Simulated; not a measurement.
# C₇H₅N₃: a spread of methods and bases, part 2 of 2

Gaussian basis; the settings change from run to run. Earlier steps stand in the parts before.

## Step 7: RPA/aug-cc-pVTZ

Set apart from the defaults: charge -1, multiplicity 2, restricted open-shell orbitals, atoms shaken by 0.03 Å, density fitting with def2-universal-jkfit, a grid of angular degree 11, the search for lower states set to off.

in.yaml reads:

```yaml
crystal:
  periodic: [false, false, false]
  atoms:
    - {symbol: C, position_ang: [0.418807, -2.347390, 0.417529]}
    - {symbol: C, position_ang: [0.779568, -1.137721, 0.488714]}
    - {symbol: C, position_ang: [0.641561, -0.026940, -0.589539]}
    - {symbol: C, position_ang: [-0.395882, 1.031339, -0.178658]}
    - {symbol: C, position_ang: [-0.490175, 2.091121, -1.252747]}
    - {symbol: N, position_ang: [-0.550151, 2.772669, -2.107483]}
    - {symbol: C, position_ang: [-1.780603, 0.384322, 0.069614]}
    - {symbol: N, position_ang: [-2.769863, -0.108241, 0.203516]}
    - {symbol: C, position_ang: [0.028847, 1.739678, 1.068138]}
    - {symbol: N, position_ang: [0.400224, 2.209583, 2.077211]}
    - {symbol: H, position_ang: [-0.040892, -2.712883, -0.526212]}
    - {symbol: H, position_ang: [0.552428, -3.075726, 1.228688]}
    - {symbol: H, position_ang: [1.279739, -0.746427, 1.401598]}
    - {symbol: H, position_ang: [0.260755, -0.477120, -1.484614]}
    - {symbol: H, position_ang: [1.531286, 0.437236, -0.830120]}
basis:
  gaussian: {orbitals: aug-cc-pVTZ, fitting: {mean_field: def2-universal-jkfit}, final_grid: {core_spheres: 5, valence_spheres: 4, degree: 11}}
total_charge: -1
magnetization: {spin_polarized: false, initial_magnetization: 1}
hamiltonian: {xc: {name: HF}}
correlation: {method: rpa}
scf: {lower_state_search: off}
```

On the command line:

```sh
dft run in.yaml --threads 2 --pin off --events-out ev --progress --plain --max-ram 32768MiB --backend cuda --devices 0, --max-vram 18GiB
```

Output, cut to the lines that bear on the results:

```text
Functional definition: HF
  name "HF"
  cite "Fock, Z. Phys. 61, 126 (1930) doi:10.1007/BF01340294"
  parent pbe
[...]
846 factors; integrals over basis functions are off by at most 9.3e-1 eV
[...]
mean field -11738.05195267 eV, -431.3654529233 hartree, gradient 8.2e-6 eV, S^2 0.750000; 0 other end points of the search recorded, 0 dependent functions left out
10 core orbitals not correlated: weight in the atoms' cores, before any rotation towards them, 1.000 or more for the frozen orbitals, at most 0.000 for the correlated occupied ones
reference -11738.05195267 eV, -431.3654529233 hartree; 25, 24 occupied and 540, 541 virtual orbitals, 846 factors
Total energy: -11789.53531151 eV, -433.2574314640 hartree
Checks for a lower state left out: stability, starts, cluster_reference, orbital_swaps, neighbouring_geometries, increment
```

Run time: 5.5 s. Hardware: 1 × H100 (card shared with other runs) with 2 threads of AMD EPYC 7R13, shared host; peak host memory 2.1 GiB.

## Step 8: wB97X-V/aug-pcseg-2

This run has unrestricted orbitals.

in.yaml reads:

```yaml
crystal:
  periodic: [false, false, false]
  atoms:
    - {symbol: C, position_ang: [0.423126, -2.340814, 0.399403]}
    - {symbol: C, position_ang: [0.817205, -1.081941, 0.512945]}
    - {symbol: C, position_ang: [0.629267, -0.066803, -0.561340]}
    - {symbol: C, position_ang: [-0.413068, 1.035679, -0.164001]}
    - {symbol: C, position_ang: [-0.504003, 2.020290, -1.251302]}
    - {symbol: N, position_ang: [-0.538821, 2.759758, -2.127983]}
    - {symbol: C, position_ang: [-1.730151, 0.418128, 0.045776]}
    - {symbol: N, position_ang: [-2.744004, -0.099795, 0.186898]}
    - {symbol: C, position_ang: [0.021002, 1.709076, 1.068871]}
    - {symbol: N, position_ang: [0.401711, 2.208770, 2.028945]}
    - {symbol: H, position_ang: [-0.067175, -2.705694, -0.497382]}
    - {symbol: H, position_ang: [0.577763, -3.053104, 1.200612]}
    - {symbol: H, position_ang: [1.300692, -0.740716, 1.424489]}
    - {symbol: H, position_ang: [0.266407, -0.524527, -1.482960]}
    - {symbol: H, position_ang: [1.560038, 0.461695, -0.782971]}
basis:
  gaussian: {orbitals: aug-pcseg-2}
magnetization: {spin_polarized: true, initial_magnetization: 0}
hamiltonian: {xc: {name: wB97X-V}}
output: {forces: true}
```

The command is unchanged.

Output, cut to the lines that bear on the results:

```text
Functional definition: wB97X-V
  name "wB97X-V"
  cite "Mardirossian & Head-Gordon, Phys. Chem. Chem. Phys. 16, 9904 (2014) doi:10.1039/C3CP54374A"
  cite "Becke, J. Chem. Phys. 107, 8554 (1997) doi:10.1063/1.475007"
  cite "Vydrov & Van Voorhis, J. Chem. Phys. 133, 244103 (2010) doi:10.1063/1.3521275"
[...]
      + integral(e_c_pw_opposite_spin*poly(b97_u_opposite, cos0, cos1)) + vv10(b, c)
2261 factors; their error is unknown
996 factors; integrals over basis functions are off by at most 2.5e-5 eV
[...]
mean field -11807.81281142 eV, -433.9291171969 hartree, gradient 3.4e-5 eV, S^2 0.000000; 0 other end points of the search recorded, 0 dependent functions left out
[...]
reference -11807.81280737 eV, -433.9291170479 hartree; 34, 34 occupied and 541, 541 virtual orbitals, 2261 factors
Total energy: -11807.81280737 eV, -433.9291170479 hartree
[...]
Atom 5 at    -0.538821     2.759758    -2.127983 Å, force     0.004760    -0.084326     0.101312 eV/Å
Atom 6 at    -1.730151     0.418128     0.045776 Å, force    -0.403064    -0.202053     0.060629 eV/Å
Atom 7 at    -2.744004    -0.099795     0.186898 Å, force     0.106159     0.055261    -0.015567 eV/Å
Atom 8 at     0.021002     1.709076     1.068871 Å, force     0.141493     0.206409     0.382387 eV/Å
Atom 9 at     0.401711     2.208770     2.028945 Å, force    -0.038494    -0.057224    -0.104503 eV/Å
Atom 10 at    -0.067175    -2.705694    -0.497382 Å, force    -0.007670    -0.000420    -0.020873 eV/Å
Atom 11 at     0.577763    -3.053104     1.200612 Å, force     0.001624    -0.005156     0.013659 eV/Å
Atom 12 at     1.300692    -0.740716     1.424489 Å, force     0.011754    -0.004103     0.021151 eV/Å
Atom 13 at     0.266407    -0.524527    -1.482960 Å, force     0.001712    -0.016531    -0.019098 eV/Å
Atom 14 at     1.560038     0.461695    -0.782971 Å, force     0.017660    -0.012877    -0.004962 eV/Å
Dipole moment:     0.524114    -0.671434    -0.140334 e Å
```

Run time: 19 s. Hardware: 1 × H100 (card shared with other runs) with 2 threads of AMD EPYC 7R13, shared host; peak host memory 1.5 GiB.

Largest force 0.463 eV/Å, dipole 4.15 D, ⟨S²⟩ 0.000.

## Step 9: wB97M-V/ANO-RCC-VTZP

Options: atoms shaken by 0.08 Å, a point charge of 0.50 e beside it.

in.yaml reads:

```yaml
crystal:
  periodic: [false, false, false]
  atoms:
    - {symbol: C, position_ang: [0.313479, -2.371139, 0.457313]}
    - {symbol: C, position_ang: [0.829526, -1.086943, 0.443822]}
    - {symbol: C, position_ang: [0.547627, 0.025491, -0.468051]}
    - {symbol: C, position_ang: [-0.353655, 0.970601, -0.150647]}
    - {symbol: C, position_ang: [-0.551995, 2.054070, -1.270409]}
    - {symbol: N, position_ang: [-0.568234, 2.671160, -2.128220]}
    - {symbol: C, position_ang: [-1.645487, 0.513018, -0.002091]}
    - {symbol: N, position_ang: [-2.802231, -0.063199, 0.123557]}
    - {symbol: C, position_ang: [0.075132, 1.776225, 1.063995]}
    - {symbol: N, position_ang: [0.457719, 2.260721, 2.138372]}
    - {symbol: H, position_ang: [-0.009096, -2.781994, -0.502110]}
    - {symbol: H, position_ang: [0.589499, -3.040592, 1.268076]}
    - {symbol: H, position_ang: [1.143934, -0.642960, 1.334363]}
    - {symbol: H, position_ang: [0.245916, -0.545546, -1.565632]}
    - {symbol: H, position_ang: [1.480012, 0.518422, -0.792983]}
basis:
  gaussian: {orbitals: ANO-RCC-VTZP, point_charges: [{charge: 0.50, position_ang: [4.633, 0.869, -0.428]}]}
hamiltonian: {xc: {name: wB97M-V}}
```

Same command.

Output, cut to the lines that bear on the results:

```text
Functional definition: wB97M-V
  name "wB97M-V"
  cite "Mardirossian & Head-Gordon, J. Chem. Phys. 144, 214110 (2016) doi:10.1063/1.4952647"
  cite "Becke, J. Chem. Phys. 107, 8554 (1997) doi:10.1063/1.475007"
  cite "Vydrov & Van Voorhis, J. Chem. Phys. 133, 244103 (2010) doi:10.1063/1.3521275"
  # Of w^i u^j: cxij and so on, Table III.
[...]
  gx(w, u) = 1 - cx + cx01*u + cx10*w
  gss(w, u) = css00 + css04*u^4 + css10*w + css20*w^2 + css43*w^4*u^3
  gos(w, u) = cos00 + cos10*w + (cos20 + cos21*u)*w^2 + (cos60 + cos61*u)*w^6
[...]
      + integral(e_c_pw_mod_opposite_spin*gos(b97_w_opposite, b97_u_opposite)) + vv10(b, c)
2423 factors; their error is unknown
589 factors; integrals over basis functions are off by at most 4.5e-6 eV
[...]
mean field -11808.93180245 eV, -433.9702393586 hartree, gradient 1.6e-5 eV, S^2 0.000000; 0 other end points of the search recorded, 0 dependent functions left out
reference -11808.93189083 eV, -433.9702426066 hartree; 34, 34 occupied and 336, 336 virtual orbitals, 2423 factors
Total energy: -11808.93189083 eV, -433.9702426066 hartree
Relativity: scalar
```

Wall time 13 s (1 × H100 (card shared with other runs) with 2 threads of AMD EPYC 7R13, shared host); peak host memory 1.2 GiB.

## Step 10: rPW86-PBE/cc-pVDZ

This run has coordinates scaled by 0.92, density fitting with cc-pVTZ-jkfit, the search for lower states set to full.

in.yaml reads:

```yaml
crystal:
  periodic: [false, false, false]
  atoms:
    - {symbol: C, position_ang: [0.389276, -2.153549, 0.367450]}
    - {symbol: C, position_ang: [0.751829, -0.995385, 0.471909]}
    - {symbol: C, position_ang: [0.578926, -0.061459, -0.516433]}
    - {symbol: C, position_ang: [-0.380023, 0.952825, -0.150880]}
    - {symbol: C, position_ang: [-0.463682, 1.858667, -1.151198]}
    - {symbol: N, position_ang: [-0.495715, 2.538978, -1.957745]}
    - {symbol: C, position_ang: [-1.591739, 0.384678, 0.042114]}
    - {symbol: N, position_ang: [-2.524484, -0.091811, 0.171946]}
    - {symbol: C, position_ang: [0.019322, 1.572350, 0.983361]}
    - {symbol: N, position_ang: [0.369574, 2.032068, 1.866629]}
    - {symbol: H, position_ang: [-0.061801, -2.489239, -0.457591]}
    - {symbol: H, position_ang: [0.531542, -2.808856, 1.104563]}
    - {symbol: H, position_ang: [1.196636, -0.681459, 1.310530]}
    - {symbol: H, position_ang: [0.245094, -0.482565, -1.364323]}
    - {symbol: H, position_ang: [1.435235, 0.424759, -0.720334]}
basis:
  gaussian: {orbitals: cc-pVDZ, fitting: {mean_field: cc-pVTZ-jkfit}}
hamiltonian: {xc: {name: rPW86-PBE}}
scf: {lower_state_search: full}
```

On the command line:

```sh
dft run in.yaml --threads 2 --pin off --events-out ev --progress --plain --max-ram 32768MiB --backend cpu
```

Output:

```text
Functional definition: rPW86-PBE
  name "rPW86-PBE"
  cite "Murray, Lee & Langreth, J. Chem. Theory Comput. 5, 2754 (2009) doi:10.1021/ct900365q"
  cite "Perdew, Burke & Ernzerhof, Phys. Rev. Lett. 77, 3865 (1996) doi:10.1103/PhysRevLett.77.3865"
  parent pbe
  exchange = rpw86_x
  correlation = pbe_c
940 factors; integrals over basis functions are off by at most 5.0e-2 eV
mean field evaluation 1: about -11807.7698 eV, gradient 9.0e1 eV
mean field evaluation 2: about -11807.7692 eV, gradient 9.0e1 eV
mean field evaluation 4: about -11818.8955 eV, gradient 6.2e1 eV
mean field evaluation 8: about -11827.0129 eV, gradient 2.7e-1 eV
mean field evaluation 16: about -11827.0126 eV, gradient 6.1e-4 eV
mean field -11827.01256186 eV, -434.6346950114 hartree, gradient 7.6e-5 eV, S^2 0.000000; 0 other end points of the search recorded, 0 dependent functions left out
reference -11827.01265904 eV, -434.6346985826 hartree; 34, 34 occupied and 131, 131 virtual orbitals, 940 factors
Total energy: -11827.01265904 eV, -434.6346985826 hartree
```

Run time: 6.5 s. Hardware: 2 threads of AMD EPYC 7R13, shared host; peak memory 0.35 GiB.

## Step 11: The runs in one table

| level | charge | multiplicity | geometry | functions | energy (eV) | time |
| --- | --- | --- | --- | --- | --- | --- |
| SPW92/ANO-RCC-VTZP | 0 | 1 | relaxed | 370 | -11713.376 | 9.5 s |
| wB97/def2-TZVPD | 0 | 1 | relaxed, point charge | 415 | -11809.169 | 8 s |
| CAM-B3LYP/cc-pVTZ | 0 | 1 | relaxed | 370 | -11805.080 | 4.7 s |
| B2PLYP/ANO-RCC-VTZP | 0 | 1 | shaken | 370 | -11807.159 | 85 s |
| revPBE/6-31G | 0 | 1 | shaken | 100 | -11800.974 | 8.5 s |
| RPA/aug-cc-pVTZ | -1 | 2 | shaken | 575 | -11789.535 | 5.5 s |
| wB97X-V/aug-pcseg-2 | 0 | 1 | relaxed | 575 | -11807.813 | 19 s |
| wB97M-V/ANO-RCC-VTZP | 0 | 1 | shaken, point charge | 370 | -11808.932 | 13 s |
| rPW86-PBE/cc-pVDZ | 0 | 1 | scaled | 165 | -11827.013 | 6.5 s |

## Step 12: Summary of results

This closing draws on all 2 parts.

| quantity | value |
| --- | --- |
| runs | 9 |
| quickest | CAM-B3LYP/cc-pVTZ, 4.7 s |
| slowest | B2PLYP/ANO-RCC-VTZP, 85 s |
| spread of total energies, same state and geometry | 94.4 eV |
| dipole, same state and geometry | 4.15 to 4.19 D |

What this shows: Run time spans a factor of 18, from CAM-B3LYP/cc-pVTZ to B2PLYP/ANO-RCC-VTZP. The jobs differ in tasks and options as well as level. The totals spread over 94 eV; they can't be compared across methods or bases. At the PBE0-D4/def2-TZVP geometry and in the same state, the sound runs without point charges leave forces up to 1.11 eV/Å (SPW92/ANO-RCC-VTZP), against 7.4 eV/Å where the atoms were moved.
